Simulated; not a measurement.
**Sn(eta1-allyl)H3 (C₃H₈Sn): reading failed and doubtful runs**

Aim: try 1 input for Sn(eta1-allyl)H3 (C₃H₈Sn) as typed, read how each ends, and find what has to change.

Program: an electronic-structure code, Gaussian basis. Level of theory: the settings change from run to run. These are calculated values, not measurements.

4 further runs of the same task are left out: 4 set aside as unsound or not needed.

## Step 1: The molecule

The geometry comes from an earlier relaxation with r2SCAN-D4/def2-SVP; it is a stationary point, not always the lowest conformer. Sn takes a core potential in def2 sets; no spin-orbit term is included.

12 atoms, charge 0, spin multiplicity 1.

Atoms are counted from 1 here; the program's logs count them from 0.

Bond lengths: C1–C2 1.486 Å, C1–Sn4 2.187 Å, C1–H5 1.103 Å, C1–H6 1.102 Å, C2–C3 1.342 Å, C2–H7 1.100 Å, C3–H8 1.096 Å, C3–H9 1.094 Å, Sn4–H10 1.715 Å, Sn4–H11 1.713 Å, Sn4–H12 1.718 Å. Angles: C2–C1–Sn4 110.7°, C2–C1–H5 112.1°, C2–C1–H6 112.1°, Sn4–C1–H5 106.0°, Sn4–C1–H6 107.1°, H5–C1–H6 108.5°, C1–C2–C3 125.7°, C1–C2–H7 115.9°, C3–C2–H7 118.3°, C2–C3–H8 121.5°, C2–C3–H9 121.3°, H8–C3–H9 117.2°, C1–Sn4–H10 109.1°, C1–Sn4–H11 108.7°, C1–Sn4–H12 110.3°, H10–Sn4–H11 109.4°, H10–Sn4–H12 109.3°, H11–Sn4–H12 110.0°.

## Step 2: Attempt 1

File in.yaml:

```yaml
crystal:
  periodic: [false, false, false]
  atoms:
    - {symbol: C, position_ang: [-0.066014, -0.471886, 0.285804]}
    - {symbol: C, position_ang: [0.308816, 0.304429, 0.588215]}
    - {symbol: C, position_ang: [-0.085436, 1.021987, 0.926501]}
    - {symbol: Sn, position_ang: [-0.050387, -0.502995, -1.066225]}
    - {symbol: H, position_ang: [0.304269, -1.191904, 0.483545]}
    - {symbol: H, position_ang: [-0.697391, -0.538217, 0.430063]}
    - {symbol: H, position_ang: [0.966110, 0.347553, 0.631378]}
    - {symbol: H, position_ang: [-0.740347, 1.016956, 0.988082]}
    - {symbol: H, position_ang: [0.233885, 1.402173, 1.346235]}
    - {symbol: H, position_ang: [0.911376, -0.297050, -1.617880]}
    - {symbol: H, position_ang: [-0.770440, 0.334981, -1.378934]}
    - {symbol: H, position_ang: [-0.381042, -1.326167, -1.455488]}
basis:
  gaussian: {orbitals: def2-TZVP, fitting: {mean_field: def2-universal-jkfit}}
magnetization: {spin_polarized: true, initial_magnetization: 2}
hamiltonian: {xc: {name: PBE0}}
scf: {lower_state_search: off}
```

Launch:

```sh
dft run in.yaml --threads 2 --pin off --events-out ev --progress --plain --max-ram 4352MiB
```

Standard output:

```text
Functional definition: PBE0
  name "PBE0"
  cite "Adamo & Barone, J. Chem. Phys. 110, 6158 (1999) doi:10.1063/1.478522"
  cite "Perdew, Burke & Ernzerhof, Phys. Rev. Lett. 77, 3865 (1996) doi:10.1103/PhysRevLett.77.3865"
  parent pbe
  parameter a = 0.25
  parameter kappa = 0.804
  parameter beta = 0.06672455060314922
  exchange = (1 - a)*pbe_x(kappa = kappa, mu = beta*pi^2/3) + a*exact_x
  correlation = pbe_c(beta = beta)
these checks for a lower state are left out or cut short: stability, starts, cluster_reference, orbital_swaps, neighbouring_geometries, increment
587 factors; integrals over basis functions are off by at most 4.3e-1 eV
mean field evaluation 1: about -8880.8442 eV, gradient 1.4e2 eV
mean field evaluation 2: about -8304.6776 eV, gradient 3.1e2 eV
mean field evaluation 4: about -8943.7704 eV, gradient 3.8e1 eV
mean field evaluation 8: about -8950.7302 eV, gradient 6.2e-1 eV
mean field evaluation 16: about -8950.7531 eV, gradient 1.9e-2 eV
mean field -8950.75311958 eV, -328.9341101063 hartree, gradient 9.7e-6 eV, S^2 2.004816; 0 other end points of the search recorded, 0 dependent functions left out
reference -8950.75315747 eV, -328.9341114986 hartree; 25, 23 occupied and 166, 168 virtual orbitals, 587 factors
Total energy: -8950.75315747 eV, -328.9341114986 hartree
Checks for a lower state left out: stability, starts, cluster_reference, orbital_swaps, neighbouring_geometries, increment
```

It took 3.7 s on 2 threads of AMD EPYC 9R14, shared host.

Diagnosis: The run converged, but a converged run isn't a right one. The geometry is squeezed well below its size. The shortest distance is 0.65 Å (C3–H9), against 1.09 Å in the relaxed molecule. It also asks for charge 0 and multiplicity 3, another species or state than the molecule above. Its energy is no property of the relaxed molecule. Cure: use the relaxed coordinates, and set charge and spin to those of the species named.

## Step 3: Summary

```
attempt           level      ended                                         cause   time
      1  PBE0/def2-TZVP  converged  the geometry is squeezed well below its size  3.7 s
```

**Reading.** 1 converged. The dangerous case is the input that converges on a wrong geometry, charge, spin, basis or grid: often only a look at the input shows it.
